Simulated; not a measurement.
# Cu3Pt: stress in a strained cell

Aim: deform Cu3Pt (equal xy, yz and zx engineering shear strains of +2 %) and compute stress, forces and field gradients with LAPW, PAW and all-electron datasets made for the crystal.

Program: an electronic-structure code. Level of theory: DFT LDA, scalar-relativistic. These are calculated values, not measurements.

### Step 1. The system as given

It takes space group Pm-3m (No. 221, cubic). Conventional cell: a = 3.710 Å, b = 3.710 Å, c = 3.710 Å, α = 90.00°, β = 90.00°, γ = 90.00°. Around Cu (site symmetry 4/mmm) lie 4 Pt at 2.62 Å and 8 Cu at 2.62 Å. Pt (site symmetry m-3m) is surrounded by 12 Cu at 2.62 Å.

Structure file:

```
Cu Pt
1.0
     3.71000    0.00000    0.00000
     0.00000    3.71000    0.00000
     0.00000    0.00000    3.71000
Cu Pt
3 1
Cartesian
  0.0000 1.8550 1.8550
  1.8550 0.0000 1.8550
  1.8550 1.8550 0.0000
  0.0000 0.0000 0.0000
```

Atoms are numbered in the order of the input: Cu1, Cu2, Cu3, Pt4.

### Step 2. The deformed structure

Space group Pm-3m before, R-3m after.

### Step 3. Full-potential LAPW

File input.yaml:

```yaml
crystal:
  lattice:
    - [3.71, 0.0371, 0.0371]
    - [0.0371, 3.71, 0.0371]
    - [0.0371, 0.0371, 3.71]
  atoms:
    - { symbol: Cu, position: [0.0, 0.5, 0.5] }
    - { symbol: Cu, position: [0.5, 0.0, 0.5] }
    - { symbol: Cu, position: [0.5, 0.5, 0.0] }
    - { symbol: Pt, position: [0.0, 0.0, 0.0] }
kpoints:
  mp_grid: { grid: [9, 9, 9] }
  band_path:
    path:
      - [0.0, 0.0, 0.0]
      - [0.5, 0.5, 0.5]
      - [0.5193194925, 0.4806805075, 0.5]
      - [0.5, -0.4806805075, 0.4806805075]
      - [0.5, 0.0, 0.0]
      - [0.0, 0.0, 0.0]
      - [0.4903402537, -0.4903402537, 0.0]
      - [0.5096597463, 0.0, 0.4903402537]
      - [0.5, 0.0, 0.5]
    npoints: 5
scf:
  occupations: { method: fermi_dirac, width: 0.05 }
hamiltonian:
  xc: lda
  pseudopotentials: { kind: all_electron, lapw: { basis_error: 0.001 } }
output:
  forces: true
  stress: true
  eigenvalues: true
```

Started as:

```sh
dft run input.yaml --threads 1 --pin off --max-ram 4096MiB --backend cpu --events-out ev --progress --plain --runs-dir out
```

Standard output:

```text
LAPW: plane waves up to 8.864 Å⁻¹, error target 1.0e-3 eV per atom; small_component_spin mean_spin; Cu in spheres of 1.270 Å, 19 of its electrons in bands, Dirac shells []; Pt in spheres of 1.327 Å, 42 of its electrons in bands, Dirac shells []
Engine: dft
Pseudopotentials: kind: all_electron
Pseudopotential: Cu, LAPW, valence charge 19, Koelling and Harmon's equation, gaussian nucleus
Pseudopotential: Pt, LAPW, valence charge 42, Koelling and Harmon's equation, gaussian nucleus
Functional definition: SPW92
  exchange = slater_x
  correlation = pw_c
Crystal: 4 atoms, lattice volume = 51.050 Å³
Basis set: ecut = 299.3623797722745 eV, 619 PW (Γ), exchange–correlation at level 2
Bands: 60, of which v1, the nominal top of the filled ones, is band 50 counted from 1 (49 counted from 0)
Symmetry: 12 space group operations
Space group: R-3m (ITA 166), of the structure as read, at distance tolerance 3.7e-5 Å
k-points: 85 of 729
Non-local potential: Cu, projectors of the file, none
Non-local potential: Pt, projectors of the file, none
Initial density: superposition of atomic densities (chi_scale 0.1, normalization cell, long waves kept (reshape's long-wave potential 0.00 eV rms))
Initial wavefunctions: plane waves of lowest kinetic energy (no species holds an atomic orbital)
Functional: x = slater, c = lda
iter 1 solved again at ethr=1.16e-3 eV; its pass at ethr=1.00e-1 eV (dr2=1.15e0 eV) is discarded
SCF iter   1: F=—  HF=-635577.977352 eV  |F-HF|=—  |Δ(HF+E_count)|=         —  Δρ=5.15e-2  dr2=1.15e0  ethr=1.16e-3  ⟨swp⟩=2.0  Hψ=33576  notcnv=0
preconditioner: auto → Kerker (q_TF=auto, 3.047 Å⁻¹)  [metal: Δε(μ)=0.024 eV  Ē_g=10.906 eV  σ=0.050 eV  W_gap=0.12  n_scr=26 (ndim 8)  ℏωp=34.1 eV  f_vac=0.000  D(μ)=3.69/eV (n_scr^D=32)]
SCF iter   2: F=—  HF=-635583.193097 eV  |F-HF|=—  |Δ(HF+E_count)|=    5.22e0  Δρ=5.89e-2  dr2=3.04e0  ethr=1.16e-3  ⟨swp⟩=3.0  Hψ=17215  notcnv=0  recentre
iter 3 solved again at ethr=6.02e-5 eV; its pass at ethr=1.16e-3 eV (dr2=5.96e-2 eV) is discarded
SCF iter   3: F=—  HF=-635574.707568 eV  |F-HF|=—  |Δ(HF+E_count)|=    8.49e0  Δρ=1.17e-2  dr2=5.96e-2  ethr=6.02e-5  ⟨swp⟩=2.0  Hψ=26192  notcnv=0
SCF iter   4: F=—  HF=-635574.668259 eV  |F-HF|=—  |Δ(HF+E_count)|=   3.93e-2  Δρ=8.99e-3  dr2=4.22e-2  ethr=6.02e-5  ⟨swp⟩=2.0  Hψ=14613  notcnv=0
SCF iter   5: F=—  HF=-635574.646146 eV  |F-HF|=—  |Δ(HF+E_count)|=   2.21e-2  Δρ=3.62e-3  dr2=9.04e-3  ethr=4.26e-5  ⟨swp⟩=2.0  Hψ=14242  notcnv=0
SCF iter   6: F=—  HF=-635574.646225 eV  |F-HF|=—  |Δ(HF+E_count)|=   7.88e-5  Δρ=1.31e-3  dr2=9.49e-4  ethr=9.13e-6  ⟨swp⟩=2.0  Hψ=14648  notcnv=0
SCF iter   7: F=—  HF=-635574.645873 eV  |F-HF|=—  |Δ(HF+E_count)|=   3.52e-4  Δρ=7.01e-4  dr2=4.87e-4  ethr=9.59e-7  ⟨swp⟩=2.1  Hψ=14652  notcnv=0
SCF iter   8: F=—  HF=-635574.645393 eV  |F-HF|=—  |Δ(HF+E_count)|=   4.80e-4  Δρ=1.79e-4  dr2=1.95e-5  ethr=4.92e-7  ⟨swp⟩=2.0  Hψ=14643  notcnv=0
SCF iter   9: F=—  HF=-635574.645386 eV  |F-HF|=—  |Δ(HF+E_count)|=   7.36e-6  Δρ=1.16e-4  dr2=8.72e-6  ethr=1.97e-8  ⟨swp⟩=2.0  Hψ=14643  notcnv=0
SCF iter  10: F=—  HF=-635574.645380 eV  |F-HF|=—  |Δ(HF+E_count)|=   5.27e-6  Δρ=2.07e-5  dr2=3.26e-7  ethr=8.80e-9  ⟨swp⟩=2.0  Hψ=14643  notcnv=0
SCF iter  11: F=-635574.645380 eV  HF=-635574.645380 eV  |F-HF|=9.01e-8  |Δ(HF+E_count)|=   1.30e-7  Δρ=9.07e-6  dr2=5.81e-8  ethr=3.29e-10  ⟨swp⟩=2.0  Hψ=14643  notcnv=0
SCF 1 converged in 11 iterations: F = -635574.645380 eV  dr2 = 5.81e-8
NSCF: frozen V_eff on 41 k-points
SCF converged after 11 iterations
Free energy (F): -635574.645380 eV
Harris-Foulkes:  -635574.645380 eV  (|F-HF|=9.01e-8)
Internal energy: -635574.631621 eV  (E = F + TS)
E sigma→0 (E₀):  -635574.638501 eV
Entropy (-TS):   -0.013759 eV (-3.440 meV/atom)
Fermi energy:    19.244393 eV
--- Per-component energies (eV) ---
  E_band       = -4589.974166
  E_kinetic    = 705563.336843
  E_xc         = -14723.209032
  E_electrostatic = -1326414.759431  (all electrons and nuclei)
  E_smearing   = -0.013759  (= −TS)
  E_closure    = 0.000000  (closes the sum)
  E_atoms      = -635552.456777  (free atoms, spherical and without spin; not in F)
  Σ components = -635574.645380   (vs F -635574.645380, Δ=0.00e0)
  Basis errors (estimates in eV, not in F): energy 2.5e-4 per atom: plane waves 2.1e-4 (1.1e-4 summed), levels above the bands 2.9e-121, relativity 4.8e-9, radial functions 4.0e-5, core shells 4.1e-7; eigenvalues (radial functions only) 7.5e-7; not estimated: angular momenta, meshes, grids; target (lapw.basis_error) 1.0e-3; muffin-tin radii Cu 1.270 Å, Pt 1.327 Å
--- Forces (eV/Å), atoms counted from 1 ---
  atom   1  Cu     0.00000000     0.00000000     0.00000000
  atom   2  Cu    -0.00000000    -0.00000000    -0.00000000
  atom   3  Cu     0.00000000     0.00000000    -0.00000000
  atom   4  Pt     0.00000000     0.00000000    -0.00000000
  max |Σ_I F_I| component: 8.22e-31 eV/Å
--- Stress (GPa, compression-positive) ---
      -11.909084      -1.434232      -1.434232
       -1.434232     -11.909084      -1.434232
       -1.434232      -1.434232     -11.909084
  P = ⅓ Tr σ = -11.9091 GPa (-119.091 kbar)
--- Band table (eV; the first three rows and the last of 85) ---
  k-point 0: bands = ["-283.1218", "-283.1218", "-283.1175", "-283.1066", "-283.1066", "-92.0575", "-92.0473", "-92.0473", "-78.7434", "-49.9215", "-49.9046", "-49.9046", "-49.8732", "-49.8643", "-49.8643", "-49.8563", "-49.8563", "-49.8375", "-47.3381", "-47.3335", "-47.3257", "-47.3257", "-47.3225", "-47.3197", "-47.3197", "-32.8778", "-32.8778", "-32.8603", "10.0017", "13.8218", "13.8218", "14.6639", "14.6639", "14.6816", "14.8973", "16.4467", "16.6094", "16.6094", "17.4708", "17.4708", "17.9205", "18.0556", "18.0556", "18.0591", "18.5979", "18.5979", "19.1440", "19.1440", "19.1600", "21.0609", "21.1193", "21.1193", "26.3858", "28.0281", "28.0281", "30.5639", "30.5639", "31.2100", "32.7598", "33.5317"]
  k-point 1: bands = ["-283.1218", "-283.1218", "-283.1175", "-283.1066", "-283.1066", "-92.0572", "-92.0476", "-92.0473", "-78.7434", "-49.9202", "-49.9037", "-49.9035", "-49.8735", "-49.8647", "-49.8643", "-49.8573", "-49.8571", "-49.8384", "-47.3381", "-47.3335", "-47.3257", "-47.3257", "-47.3225", "-47.3197", "-47.3197", "-32.8785", "-32.8778", "-32.8606", "10.1563", "13.8903", "13.8957", "14.7112", "14.7166", "14.7335", "14.9383", "16.4475", "16.5982", "16.6478", "17.4283", "17.4841", "17.8703", "17.8940", "17.9089", "18.0564", "18.4968", "18.5425", "18.7983", "18.8056", "19.1432", "20.3731", "21.6315", "21.6641", "26.7372", "27.8614", "28.7040", "30.4712", "30.5616", "31.1279", "32.2779", "32.8687"]
  k-point 2: bands = ["-283.1218", "-283.1218", "-283.1175", "-283.1066", "-283.1066", "-92.0564", "-92.0484", "-92.0473", "-78.7434", "-49.9167", "-49.9010", "-49.9003", "-49.8746", "-49.8670", "-49.8643", "-49.8592", "-49.8590", "-49.8407", "-47.3381", "-47.3335", "-47.3258", "-47.3257", "-47.3225", "-47.3197", "-47.3197", "-32.8803", "-32.8779", "-32.8613", "10.6090", "14.0193", "14.0983", "14.8392", "14.8738", "14.8954", "15.0661", "16.3526", "16.6707", "16.7619", "17.3088", "17.4195", "17.4199", "17.5186", "17.7638", "18.0560", "18.1488", "18.2869", "18.3111", "18.4206", "19.0738", "19.1312", "22.7464", "22.7756", "27.0540", "27.4645", "29.8517", "29.9774", "30.5039", "30.7252", "31.3292", "32.6704"]
  k-point 84: bands = ["-283.1218", "-283.1218", "-283.1175", "-283.1066", "-283.1066", "-92.0516", "-92.0504", "-92.0501", "-78.7432", "-49.9316", "-49.9020", "-49.9017", "-49.8849", "-49.8633", "-49.8623", "-49.8577", "-49.8414", "-49.8407", "-47.3381", "-47.3335", "-47.3257", "-47.3257", "-47.3225", "-47.3197", "-47.3197", "-32.8834", "-32.8833", "-32.8662", "13.7069", "13.7332", "13.7810", "14.4125", "16.2234", "16.2344", "16.4252", "16.5560", "16.5781", "16.6092", "16.6317", "16.6924", "17.6009", "17.7066", "17.7381", "17.9212", "18.2578", "18.3905", "18.4000", "18.4530", "18.5020", "19.2612", "19.4882", "19.5418", "23.2025", "24.5819", "24.8491", "25.2872", "37.5745", "37.8543", "37.8748", "37.9568"]
```

Run time: 1.8 min. Hardware: 1 thread of Arm Neoverse V2, shared host; peak memory 0.9 GiB.

In short: pressure -11.91 GPa; no gap.

### Step 4. Frozen-core PAW

File input.yaml:

```yaml
crystal:
  lattice:
    - [3.71, 0.0371, 0.0371]
    - [0.0371, 3.71, 0.0371]
    - [0.0371, 0.0371, 3.71]
  atoms:
    - { symbol: Cu, position: [0.0, 0.5, 0.5] }
    - { symbol: Cu, position: [0.5, 0.0, 0.5] }
    - { symbol: Cu, position: [0.5, 0.5, 0.0] }
    - { symbol: Pt, position: [0.0, 0.0, 0.0] }
kpoints:
  mp_grid: { grid: [9, 9, 9] }
scf:
  occupations: { method: fermi_dirac, width: 0.05 }
hamiltonian:
  xc: lda
  pseudopotentials: { kind: paw }
output:
  forces: true
  stress: true
  eigenvalues: true
  efg: { contact_densities: true }
```

Started as:

```sh
dft run input.yaml --threads 1 --pin off --max-ram 4096MiB --backend cpu --events-out ev --progress --plain --runs-dir out
```

Standard output:

```text
Pt: output.efg is read without spin–orbit coupling, which moves field gradients at and beside such atoms by some per cent and up to a factor of two; PAW files take it under magnetization.noncollinear and magnetization.spin_orbit
[... 1 set-up line as earlier in the session ...]
Pseudopotentials: kind: paw
Pseudopotential: Cu, paw, valence charge 19, recommended cutoff 420 eV (normal)
Pseudopotential: Pt, paw, valence charge 18, recommended cutoff 420 eV (normal)
[... 3 set-up lines as earlier in the session ...]
Crystal: 4 atoms, lattice volume = 51.050 Å³
Basis set: ecut = 420 eV, 991 PW (Γ)
Bands: 45, of which v1, the nominal top of the filled ones, is band 38 counted from 1 (37 counted from 0)
[... 2 set-up lines as earlier in the session ...]
k-points: 85 of 729
Non-local potential: Cu, projectors of the file, l = 0: 3, l = 1: 2, l = 2: 3, l = 3: 1
Non-local potential: Pt, projectors of the file, l = 0: 3, l = 1: 2, l = 2: 2, l = 3: 1
PAW form: soft (Blöchl's): semilocal exchange-correlation on the pseudo side does not see the compensation charge
PAW frozen core: Cu, regenerated for the run's functional, and the local potential with it (the file was generated under x = pbe(κ = 0.804, μ = 0.2195149727645171), c = pbe(β = 0.06672455060314922))
PAW frozen core: Pt, regenerated for the run's functional, and the local potential with it (the file was generated under x = pbe(κ = 0.804, μ = 0.2195149727645171), c = pbe(β = 0.06672455060314922))
PAW one-centre angular grid: Cu, 590 points (default); XC on 64 Gauss nodes
PAW one-centre angular grid: Pt, 590 points (default); XC on 64 Gauss nodes
Initial density: superposition of atomic densities (neutral atoms: chi_scale 0, normalization atom), corrected by the library's trained network
Initial wavefunctions: pseudopotential atomic-orbital guess
[... 1 set-up line as earlier in the session ...]
SCF iter   1: F=—  HF=-31912.541344 eV  |F-HF|=—  |Δ(HF+E_count)|=         —  Δρ=2.07e-2  dr2=9.97e-2  ethr=1.77e-3  ⟨swp⟩=6.1  Hψ=12964  notcnv=0  defer=9
preconditioner: auto → Kerker (q_TF=auto, 2.909 Å⁻¹)  [metal: Δε(μ)=0.020 eV  Ē_g=9.671 eV  σ=0.050 eV  W_gap=0.10  n_scr=20 (ndim 8)  ℏωp=34.1 eV  f_vac=0.000  D(μ)=1.78/eV (n_scr^D=18)]
SCF iter   2: F=—  HF=-31912.518592 eV  |F-HF|=—  |Δ(HF+E_count)|=   2.28e-2  Δρ=3.11e-3  dr2=3.57e-3  ethr=1.33e-4  ⟨swp⟩=2.0  Hψ=6625  notcnv=0  defer=159
SCF iter   3: F=—  HF=-31912.517587 eV  |F-HF|=—  |Δ(HF+E_count)|=   1.01e-3  Δρ=2.42e-3  dr2=1.56e-3  ethr=4.76e-6  ⟨swp⟩=2.5  Hψ=5344  notcnv=0  defer=159
SCF iter   4: F=—  HF=-31912.517154 eV  |F-HF|=—  |Δ(HF+E_count)|=   4.32e-4  Δρ=8.95e-4  dr2=2.79e-4  ethr=2.09e-6  ⟨swp⟩=1.0  Hψ=3666  notcnv=0  defer=159
SCF iter   5: F=—  HF=-31912.517090 eV  |F-HF|=—  |Δ(HF+E_count)|=   6.48e-5  Δρ=2.00e-4  dr2=3.46e-5  ethr=3.72e-7  ⟨swp⟩=1.6  Hψ=3858  notcnv=0  defer=159
SCF iter   6: F=—  HF=-31912.517078 eV  |F-HF|=—  |Δ(HF+E_count)|=   1.19e-5  Δρ=3.99e-5  dr2=1.64e-6  ethr=4.61e-8  ⟨swp⟩=1.6  Hψ=3930  notcnv=0  defer=159
SCF iter   7: F=—  HF=-31912.517077 eV  |F-HF|=—  |Δ(HF+E_count)|=   3.53e-7  Δρ=1.00e-5  dr2=1.01e-7  ethr=2.19e-9  ⟨swp⟩=2.4  Hψ=5954  notcnv=0  defer=159
SCF iter   8: F=-31912.517077 eV  HF=-31912.517077 eV  |F-HF|=4.11e-9  |Δ(HF+E_count)|=   3.55e-8  Δρ=2.93e-6  dr2=5.88e-9  ethr=1.33e-10  ⟨swp⟩=7.4  Hψ=13827  notcnv=0
SCF 1 converged in 8 iterations: F = -31912.517077 eV  dr2 = 5.88e-9
SCF converged after 8 iterations
Free energy (F): -31912.517077 eV
Harris-Foulkes:  -31912.517077 eV  (|F-HF|=4.11e-9)
Internal energy: -31912.503316 eV  (E = F + TS)
E sigma→0 (E₀):  -31912.510196 eV
Entropy (-TS):   -0.013762 eV (-3.440 meV/atom)
Fermi energy:    17.729239 eV
--- Per-component energies (eV) ---
  E_band       = -1210.101591
  E_kinetic    = 1539.948975
  E_local      = -13850.812849  (includes V_loc(G=0)·N_el)
  E_nonlocal   = 1392.772756
  E_hartree    = 6006.576176
  E_xc         = -527.491587
  E_vxc        = -649.141338  (∫ρ·V_xc dr)
  E_paw        = -13960.093433  (= ΣΔE_a)
  E_vpaw       = -1656.026810  (= ΣTr[D̂ρ^β])
  E_aug_tail   = 0.000790  (compensation charges beyond the density's cutoff)
  E_ewald      = -12515.216993
  E_core_change = 1.812850  (= ΣΔE_core)
  E_smearing   = -0.013762  (= −TS)
  E_closure    = 0.000000  (closes the sum)
  Σ components = -31912.517077   (vs F -31912.517077, Δ=0.00e0)
--- Forces (eV/Å), atoms counted from 1 ---
  atom   1  Cu     0.00000000     0.00000000     0.00000000
  atom   2  Cu    -0.00000000     0.00000000     0.00000000
  atom   3  Cu     0.00000000    -0.00000000    -0.00000000
  atom   4  Pt    -0.00000000    -0.00000000     0.00000000
  max |Σ_I F_I| component: 1.74e-29 eV/Å
--- Stress (GPa, compression-positive) ---
      -11.889309      -1.437276      -1.437276
       -1.437276     -11.889309      -1.437276
       -1.437276      -1.437276     -11.889309
  P = ⅓ Tr σ = -11.8893 GPa (-118.893 kbar)
--- PAW observables at the nuclei: V_zz in 10²¹ V/m², potentials from the cell's mean, atoms counted from 1 ---
  atom   1  Cu V_zz =    +2.536604   η = 0.1511   by run symmetry: allowed
            electrostatic potential = -3764.742015 V   contact ρ = 146777.299250 e/Å³
  atom   2  Cu V_zz =    +2.536604   η = 0.1511   by run symmetry: allowed
            electrostatic potential = -3764.742015 V   contact ρ = 146777.299250 e/Å³
  atom   3  Cu V_zz =    +2.536604   η = 0.1511   by run symmetry: allowed
            electrostatic potential = -3764.742015 V   contact ρ = 146777.299250 e/Å³
  atom   4  Pt V_zz =    +0.400602   η = 0.0000   by run symmetry: allowed
            electrostatic potential = -16120.526678 V   contact ρ = 12038599.665557 e/Å³
--- Band table (eV; the first three rows and the last of 85) ---
  k-point 0: bands = ["-93.5790", "-93.5691", "-93.5691", "-80.2806", "-51.4387", "-51.4213", "-51.4213", "-51.3900", "-51.3803", "-51.3803", "-51.3731", "-51.3731", "-51.3530", "-34.4097", "-34.4097", "-34.3913", "8.4818", "12.3082", "12.3082", "13.1497", "13.1497", "13.1672", "13.3830", "14.9315", "15.0932", "15.0932", "15.9556", "15.9556", "16.4065", "16.5410", "16.5410", "16.5439", "17.0827", "17.0827", "17.6281", "17.6281", "17.6442", "19.5458", "19.6043", "19.6043", "24.8729", "26.5088", "26.5088", "29.0382", "29.0382"]
  k-point 1: bands = ["-93.5788", "-93.5694", "-93.5691", "-80.2806", "-51.4374", "-51.4205", "-51.4202", "-51.3903", "-51.3809", "-51.3803", "-51.3739", "-51.3739", "-51.3538", "-34.4104", "-34.4097", "-34.3916", "8.6365", "12.3765", "12.3820", "13.1970", "13.2023", "13.2191", "13.4239", "14.9323", "15.0821", "15.1317", "15.9133", "15.9690", "16.3562", "16.3792", "16.3939", "16.5416", "16.9816", "17.0273", "17.2827", "17.2898", "17.6273", "18.8581", "20.1163", "20.1490", "25.2237", "26.3429", "27.1839", "28.9459", "29.0355"]
  k-point 2: bands = ["-93.5780", "-93.5701", "-93.5691", "-80.2806", "-51.4339", "-51.4179", "-51.4171", "-51.3914", "-51.3837", "-51.3804", "-51.3759", "-51.3749", "-51.3561", "-34.4122", "-34.4098", "-34.3923", "9.0896", "12.5050", "12.5844", "13.3250", "13.3592", "13.3807", "13.5516", "14.8373", "15.1551", "15.2459", "15.7938", "15.9043", "15.9049", "16.0036", "16.2496", "16.5412", "16.6338", "16.7718", "16.7957", "16.9054", "17.5585", "17.6155", "21.2309", "21.2602", "25.5398", "25.9480", "28.3282", "28.4528", "28.9809"]
  k-point 84: bands = ["-93.5733", "-93.5721", "-93.5719", "-80.2804", "-51.4487", "-51.4188", "-51.4184", "-51.4003", "-51.3806", "-51.3796", "-51.3746", "-51.3569", "-51.3562", "-34.4153", "-34.4152", "-34.3972", "12.1916", "12.2181", "12.2658", "12.8994", "14.7073", "14.7183", "14.9093", "15.0402", "15.0627", "15.0932", "15.1164", "15.1776", "16.0858", "16.1913", "16.2219", "16.4067", "16.7426", "16.8749", "16.8841", "16.9377", "16.9865", "17.7453", "17.9723", "18.0262", "21.6909", "23.0651", "23.3319", "23.7701", "36.0370"]
```

Wall time 9.8 s (1 thread of Arm Neoverse V2, shared host); peak memory 0.48 GiB.

Result: pressure -11.89 GPa; no gap; Vzz Cu1 2.54 (η = 0.15), Pt4 0.40 (η = 0.00) (10²¹ V/m²).

[end of part 1 of 2]
